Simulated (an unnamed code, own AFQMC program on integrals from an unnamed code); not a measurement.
**CuN₂H₅ (singlet): quantum Monte Carlo beside coupled cluster, def2-TZVP**

How near does AFQMC come to the top of the ladder for CuN₂H₅ (singlet)?

Computed with the unnamed code, Gaussian basis, and an in-house AFQMC program on its integrals; all values are calculated. Level: def2-TZVP, frozen cores.

Plan: PBE (unrestricted); CCSD(T) on RHF; r2SCAN (unrestricted); CCSD(T) on RHF; PBE0 (unrestricted); B3LYP (unrestricted); CCSD(T) on RHF; wB97M-V (unrestricted); B2PLYP (unrestricted); Phaseless AFQMC, CISD trial on RHF; Phaseless AFQMC, single-determinant trial on RHF; UHF.

**1. The geometry**

The geometry is a PBE0/def2-SVP stationary point (not a proven minimum).

8 atoms, charge 0, spin multiplicity 1.

Atoms are counted from 1 here; the program's logs count them from 0.

Bond lengths: N1–Cu2 1.822 Å, N1–H4 1.024 Å, N1–H5 1.024 Å, Cu2–N3 1.952 Å, N3–H6 1.022 Å, N3–H7 1.021 Å, N3–H8 1.021 Å. Angles: Cu2–N1–H4 110.4°, Cu2–N1–H5 110.4°, H4–N1–H5 103.4°, N1–Cu2–N3 175.4°, Cu2–N3–H6 112.4°, Cu2–N3–H7 111.8°, Cu2–N3–H8 111.8°, H6–N3–H7 106.9°, H6–N3–H8 106.9°, H7–N3–H8 106.8°.

As a file:

```
N    -0.17611    1.50629   -1.54622
Cu    0.00142    0.22619   -0.26221
N     0.31583   -1.19789    1.03576
H    -1.10375    1.45438   -1.97601
H    -0.16215    2.43893   -1.12448
H     1.15188   -1.74344    0.81900
H     0.43813   -0.82991    1.98037
H    -0.46525   -1.85455    1.07379
```

**2. PBE (unrestricted)**

in.yaml reads:

```yaml
crystal:
  periodic: [false, false, false]
  atoms:
    - {symbol: N, position_ang: [-0.176111, 1.506289, -1.546219]}
    - {symbol: Cu, position_ang: [0.001423, 0.226191, -0.262215]}
    - {symbol: N, position_ang: [0.315829, -1.197891, 1.035760]}
    - {symbol: H, position_ang: [-1.103753, 1.454378, -1.976013]}
    - {symbol: H, position_ang: [-0.162153, 2.438927, -1.124484]}
    - {symbol: H, position_ang: [1.151879, -1.743443, 0.819005]}
    - {symbol: H, position_ang: [0.438134, -0.829907, 1.980375]}
    - {symbol: H, position_ang: [-0.465248, -1.854553, 1.073792]}
basis:
  gaussian: {orbitals: def2-TZVP}
magnetization: {spin_polarized: true, initial_magnetization: 0}
hamiltonian: {xc: {name: PBE}}
output: {orbitals: {seedname: orbitals}}
```

Run with:

```bash
dft run in.yaml --threads 1 --pin off --events-out ev --progress --plain --max-ram 8192MiB --backend cpu
```

The log of the run:

```text
Functional definition: PBE
  name "PBE"
  cite "Perdew, Burke & Ernzerhof, Phys. Rev. Lett. 77, 3865 (1996) doi:10.1103/PhysRevLett.77.3865"
  parent pbe
  parameter kappa = 0.804
  parameter beta = 0.06672455060314922
  exchange = pbe_x(kappa = kappa, mu = beta*pi^2/3)
  correlation = pbe_c(beta = beta)
983 factors; their error is unknown
mean field evaluation 1: about -47674.8488 eV, gradient 7.4e1 eV
mean field evaluation 2: about -47341.0548 eV, gradient 3.9e2 eV
mean field evaluation 4: about -47686.2132 eV, gradient 6.7e1 eV
mean field evaluation 8: about -47694.5352 eV, gradient 2.8e-1 eV
mean field evaluation 16: about -47694.4887 eV, gradient 6.3e-4 eV
mean field -47694.48867312 eV, -1752.7401302517 hartree, gradient 1.1e-5 eV, S^2 0.000000; 0 other end points of the search recorded, 0 dependent functions left out
reference -47694.48872477 eV, -1752.7401321498 hartree; 24, 24 occupied and 113, 113 virtual orbitals, 983 factors
Total energy: -47694.48872477 eV, -1752.7401321498 hartree
```

It took 4 s on 1 thread of AMD EPYC 7R13 (Zen 3), shared host; peak memory 0.73 GiB.

From the report: ⟨S²⟩ of the determinant 0.000 (pure singlet: 0.00).

**3. CCSD(T) on RHF**

in.yaml, as its differences from that of step 2:

```diff
@@ -13,4 +13,3 @@
   gaussian: {orbitals: def2-TZVP}
-magnetization: {spin_polarized: true, initial_magnetization: 0}
-hamiltonian: {xc: {name: PBE}}
-output: {orbitals: {seedname: orbitals}}
+magnetization: {spin_polarized: false}
+correlation: {method: ccsd_t, electrons: outside_noble_gas, hamiltonian_folder: ham}
```

Run with:

```bash
dft run in.yaml --threads 1 --pin off --events-out ev --progress --plain --max-ram 24576MiB --backend cuda --devices 0, --max-vram 18GiB
```

The log of the run, cut to the lines that bear on the results:

```text
Functional definition: HF
  name "HF"
  cite "Fock, Z. Phys. 61, 126 (1930) doi:10.1007/BF01340294"
  parent pbe
[...]
1115 factors; integrals over basis functions are off by at most 1.3e-3 eV
[...]
mean field -47641.35769721 eV, -1750.7876029002 hartree, gradient 2.6e-6 eV, S^2 0.000000; 0 other end points of the search recorded, 0 dependent functions left out
11 core orbitals not correlated: weight in the atoms' cores, before any rotation towards them, 1.000 or more for the frozen orbitals, at most 0.000 for the correlated occupied ones
reference -47641.35769721 eV, -1750.7876029002 hartree; 13, 13 occupied and 113, 113 virtual orbitals, 1115 factors
second order -24.87417297 eV of doubles, -0.00000000 eV of singles
cycle   1  -22.05306432 eV  change     2.8e0 eV  update   2.3e-1
[...]
cycle  14  -23.49298645 eV  change    2.8e-5 eV  update   1.5e-5
perturbative correction -0.92355719 eV, -0.0339401007 hartree
Total energy: -47665.77424085 eV, -1751.6848943289 hartree
```

It took 9 s on 1 × NVIDIA H100 80GB HBM3 with 1 thread of AMD EPYC 7R13 (Zen 3), shared host; peak host memory 0.79 GiB.

From the report: correlation -24.4165 eV; T1 0.025; largest double amplitude 0.03.

This run also writes the integrals to the folder ham.

**4. r2SCAN (unrestricted)**

in.yaml, as its differences from that of step 3:

```diff
@@ -13,3 +13,3 @@
   gaussian: {orbitals: def2-TZVP}
-magnetization: {spin_polarized: false}
-correlation: {method: ccsd_t, electrons: outside_noble_gas, hamiltonian_folder: ham}
+magnetization: {spin_polarized: true, initial_magnetization: 0}
+hamiltonian: {xc: {name: r2SCAN}}
```

Run with:

```bash
dft run in.yaml --threads 1 --pin off --events-out ev --progress --plain --max-ram 8192MiB --backend cpu
```

The log of the run:

```text
Functional definition: r2SCAN
  name "r2SCAN"
  cite "Furness, Kaplan, Ning, Perdew & Sun, J. Phys. Chem. Lett. 11, 8208 (2020) doi:10.1021/acs.jpclett.0c02405"
  cite "Furness, Kaplan, Ning, Perdew & Sun, J. Phys. Chem. Lett. 11, 9248 (2020) doi:10.1021/acs.jpclett.0c03077"
  parent r2scan
  parameter k0 = 0.174
  parameter k1 = 0.065
  parameter a1 = 4.9479
  exchange = r2scan_x(k0 = k0, k1 = k1, a1 = a1)
  correlation = r2scan_c
983 factors; their error is unknown
mean field evaluation 1: about -47685.3366 eV, gradient 7.1e1 eV
mean field evaluation 2: about -47389.0067 eV, gradient 3.8e2 eV
mean field evaluation 4: about -47697.7337 eV, gradient 5.1e1 eV
mean field evaluation 8: about -47702.7143 eV, gradient 1.8e-1 eV
mean field evaluation 16: about -47702.6720 eV, gradient 3.8e-3 eV
mean field -47702.67196666 eV, -1753.0408607425 hartree, gradient 1.2e-5 eV, S^2 0.000000; 0 other end points of the search recorded, 0 dependent functions left out
reference -47702.67199061 eV, -1753.0408616226 hartree; 24, 24 occupied and 113, 113 virtual orbitals, 983 factors
Total energy: -47702.67199061 eV, -1753.0408616226 hartree
```

Wall time 8.5 s (1 thread of AMD EPYC 7R13 (Zen 3), shared host); peak memory 0.73 GiB.

From the report: ⟨S²⟩ of the determinant 0.000 (pure singlet: 0.00).

**5. CCSD(T) on RHF**

in.yaml, as its differences from that of step 4:

```diff
@@ -12,4 +12,4 @@
 basis:
-  gaussian: {orbitals: def2-TZVP}
-magnetization: {spin_polarized: true, initial_magnetization: 0}
-hamiltonian: {xc: {name: r2SCAN}}
+  gaussian: {orbitals: def2-TZVPP}
+magnetization: {spin_polarized: false}
+correlation: {method: ccsd_t, electrons: outside_noble_gas}
```

Run with:

```bash
dft run in.yaml --threads 1 --pin off --events-out ev --progress --plain --max-ram 24576MiB --backend cuda --devices 0, --max-vram 18GiB
```

The log of the run, cut to the lines that bear on the results:

```text
Functional definition: HF
  name "HF"
  cite "Fock, Z. Phys. 61, 126 (1930) doi:10.1007/BF01340294"
  parent pbe
[...]
1219 factors; integrals over basis functions are off by at most 9.5e-4 eV
[...]
mean field -47641.52727576 eV, -1750.7938347972 hartree, gradient 1.7e-6 eV, S^2 0.000000; 0 other end points of the search recorded, 0 dependent functions left out
11 core orbitals not correlated: weight in the atoms' cores, before any rotation towards them, 1.000 or more for the frozen orbitals, at most 0.000 for the correlated occupied ones
reference -47641.52727576 eV, -1750.7938347972 hartree; 13, 13 occupied and 172, 172 virtual orbitals, 1219 factors
second order -27.46737048 eV of doubles, -0.00000000 eV of singles
cycle   1  -24.24254630 eV  change     3.2e0 eV  update   2.3e-1
[...]
cycle  14  -25.72964638 eV  change    1.3e-5 eV  update   1.5e-5
perturbative correction -1.12101666 eV, -0.0411966024 hartree
Total energy: -47668.37793880 eV, -1751.7805784640 hartree
```

Run time: 8.5 s. Hardware: 1 × NVIDIA H100 80GB HBM3 with 1 thread of AMD EPYC 7R13 (Zen 3), shared host; peak host memory 0.79 GiB.

From the report: correlation -26.8507 eV; T1 0.024; largest double amplitude 0.03.

**6. PBE0 (unrestricted)**

in.yaml, as its differences from that of step 5:

```diff
@@ -12,4 +12,5 @@
 basis:
-  gaussian: {orbitals: def2-TZVPP}
-magnetization: {spin_polarized: false}
-correlation: {method: ccsd_t, electrons: outside_noble_gas}
+  gaussian: {orbitals: def2-TZVP}
+magnetization: {spin_polarized: true, initial_magnetization: 0}
+hamiltonian: {xc: {name: PBE0}}
+output: {orbitals: {seedname: orbitals}}
```

Run with:

```bash
dft run in.yaml --threads 1 --pin off --events-out ev --progress --plain --max-ram 8192MiB --backend cpu
```

The log of the run:

```text
Functional definition: PBE0
  name "PBE0"
  cite "Adamo & Barone, J. Chem. Phys. 110, 6158 (1999) doi:10.1063/1.478522"
  cite "Perdew, Burke & Ernzerhof, Phys. Rev. Lett. 77, 3865 (1996) doi:10.1103/PhysRevLett.77.3865"
  parent pbe
  parameter a = 0.25
  parameter kappa = 0.804
  parameter beta = 0.06672455060314922
  exchange = (1 - a)*pbe_x(kappa = kappa, mu = beta*pi^2/3) + a*exact_x
  correlation = pbe_c(beta = beta)
1072 factors; their error is unknown
mean field evaluation 1: about -47680.3168 eV, gradient 6.6e1 eV
mean field evaluation 2: about -47503.6881 eV, gradient 2.9e2 eV
mean field evaluation 4: about -47693.2997 eV, gradient 2.4e1 eV
mean field evaluation 8: about -47694.3468 eV, gradient 2.8e-1 eV
mean field evaluation 16: about -47694.3810 eV, gradient 7.1e-4 eV
mean field -47694.38100931 eV, -1752.7361736796 hartree, gradient 2.0e-5 eV, S^2 0.000000; 0 other end points of the search recorded, 0 dependent functions left out
reference -47694.38104763 eV, -1752.7361750878 hartree; 24, 24 occupied and 113, 113 virtual orbitals, 1072 factors
Total energy: -47694.38104763 eV, -1752.7361750878 hartree
```

It took 5.5 s on 1 thread of AMD EPYC 7R13 (Zen 3), shared host; peak memory 0.73 GiB.

From the report: ⟨S²⟩ of the determinant 0.000 (pure singlet: 0.00).

**7. B3LYP (unrestricted)**

in.yaml, as its differences from that of step 6:

```diff
@@ -14,3 +14,2 @@
 magnetization: {spin_polarized: true, initial_magnetization: 0}
-hamiltonian: {xc: {name: PBE0}}
-output: {orbitals: {seedname: orbitals}}
+hamiltonian: {xc: {name: B3LYP}}
```

Launched as before.

The log of the run, cut to the lines that bear on the results:

```text
Functional definition: B3LYP
  name "B3LYP"
  cite "Stephens, Devlin, Chabalowski & Frisch, J. Phys. Chem. 98, 11623 (1994) doi:10.1021/j100096a001"
  cite "Becke, Phys. Rev. A 38, 3098 (1988) doi:10.1103/PhysRevA.38.3098"
  cite "Lee, Yang & Parr, Phys. Rev. B 37, 785 (1988) doi:10.1103/PhysRevB.37.785"
  cite "Vosko, Wilk & Nusair, Can. J. Phys. 58, 1200 (1980) doi:10.1139/p80-159"
[...]
1072 factors; their error is unknown
[...]
mean field -47706.21983207 eV, -1753.1712423912 hartree, gradient 3.9e-5 eV, S^2 0.000000; 0 other end points of the search recorded, 0 dependent functions left out
reference -47706.22009073 eV, -1753.1712518968 hartree; 24, 24 occupied and 113, 113 virtual orbitals, 1072 factors
Total energy: -47706.22009073 eV, -1753.1712518968 hartree
```

Run time: 5.5 s. Hardware: 1 thread of AMD EPYC 7R13 (Zen 3), shared host; peak memory 0.73 GiB.

From the report: ⟨S²⟩ of the determinant 0.000 (pure singlet: 0.00).

**8. CCSD(T) on RHF**

in.yaml, as its differences from that of step 7:

```diff
@@ -12,4 +12,4 @@
 basis:
-  gaussian: {orbitals: def2-TZVP}
-magnetization: {spin_polarized: true, initial_magnetization: 0}
-hamiltonian: {xc: {name: B3LYP}}
+  gaussian: {orbitals: "def2-QZVPP.json"}
+magnetization: {spin_polarized: false}
+correlation: {method: ccsd_t, electrons: outside_noble_gas}
```

Run with:

```bash
dft run in.yaml --threads 1 --pin off --events-out ev --progress --plain --max-ram 24576MiB --backend cuda --devices 0, --max-vram 18GiB
```

The log of the run, cut to the lines that bear on the results:

```text
Functional definition: HF
  name "HF"
  cite "Fock, Z. Phys. 61, 126 (1930) doi:10.1007/BF01340294"
  parent pbe
[...]
2265 factors; integrals over basis functions are off by at most 8.6e-4 eV
[...]
mean field -47642.80259111 eV, -1750.8407017719 hartree, gradient 3.0e-6 eV, S^2 0.000000; 0 other end points of the search recorded, 0 dependent functions left out
11 core orbitals not correlated: weight in the atoms' cores, before any rotation towards them, 1.000 or more for the frozen orbitals, at most 0.000 for the correlated occupied ones
reference -47642.80259111 eV, -1750.8407017719 hartree; 13, 13 occupied and 340, 340 virtual orbitals, 2265 factors
second order -29.22110646 eV of doubles, -0.00000000 eV of singles
cycle   1  -25.62459720 eV  change     3.6e0 eV  update   2.3e-1
[...]
cycle  14  -27.20294697 eV  change   -3.0e-5 eV  update   1.7e-5
perturbative correction -1.30832955 eV, -0.0480802241 hartree
Total energy: -47671.31386763 eV, -1751.8884718585 hartree
```

Run time: 19 s. Hardware: 1 × NVIDIA H100 80GB HBM3 with 1 thread of AMD EPYC 7R13 (Zen 3), shared host; peak host memory 0.86 GiB.

From the report: correlation -28.5113 eV; T1 0.024; largest double amplitude 0.02.

(Part 1 of 2 ends here.)
